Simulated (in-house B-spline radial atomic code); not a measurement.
# B²⁺: convergence of RPA and G0W0 with the partial waves of the empty states

How many partial waves does B²⁺ need? The cut on the empty states is raised step by step on a PBE0 start.

Method: RPA, second order, AC-SOSEX and G0W0 (contour deformation) on a non-relativistic mean field, all electrons; no spin-orbit coupling, Breit or QED terms. Code: an in-house B-spline radial atomic code, version 1.

## Step 1: The atom as given

* element: boron (Z = 5)
* charge: +2
* electrons: 3
* configuration: [He] 2s1
* Hamiltonian: non-relativistic, point nucleus
* values of lmax: 2, 3, 4, 5, 6, 7, 8, 9, 10, 11

The outer shells:

B2+
```
[He] core
2s [↑ ]
```

## Step 2: Lmax = 2

The run's settings:

```ini
Z = 5
electrons = 3.0
configuration = [He] 2s1
hamiltonian = nr
method = pbe0
lmax = 2
spin_polarised = True
box_radius = 17.55
intervals = 45
```

Run with:

```sh
$ python run_gw.py task.json out
```

The settings of every run stand in task.json; they run in order.

Further steps of the session: Lmax = 3; Lmax = 4; Lmax = 5; Lmax = 6; Lmax = 7; Lmax = 8; Lmax = 9; Lmax = 10; Lmax = 11.

Before running it: what results should come out? Wanted: highest level, mean field; highest level, G0W0; RPA correlation energy; RPA+SOSEX.

**Answer**, as computed:

| quantity | value |
| --- | --- |
| highest level, mean field (range over the runs) | -34.0547 eV |
| highest level, G0W0 (range over the runs) | -38.8784 to -38.8697 eV |
| RPA correlation energy | -0.1217 to -0.1213 hartree |
| RPA+SOSEX | -0.0470 to -0.0469 hartree |
| measured ionisation energy (2s shell) | 37.931 eV (NIST Atomic Spectra Database, ionization energies) |
| G0W0 removal energy less that value | +0.939 to +0.948 eV |

**Reading.** At lmax = 2 the plain sum holds 95.6 % of the last extrapolated value, at lmax = 11 it holds 99.9 %. With the tail added, the runs differ from the last by up to 0.3 %, and from lmax = 2 on all values lie within 0.5 % of the last; the plain sum reaches 99 % at lmax = 4. The extrapolated value still moves by 0.0022 millihartree in the last step. The G0W0 level varies by 0.0087 eV over the range. At the highest cut G0W0 misses the measured ionisation energy, 37.931 eV, by +0.948 eV (+2.5 %).

**Sources of the measured values.**

NIST Atomic Spectra Database, ionization energies reports: ionisation energy of B²⁺ 37.9306 eV.

Cost: 10 timed runs behind this needed 0.2 to 0.5 s of wall time each (median 0.35 s), on one thread (processor not recorded).
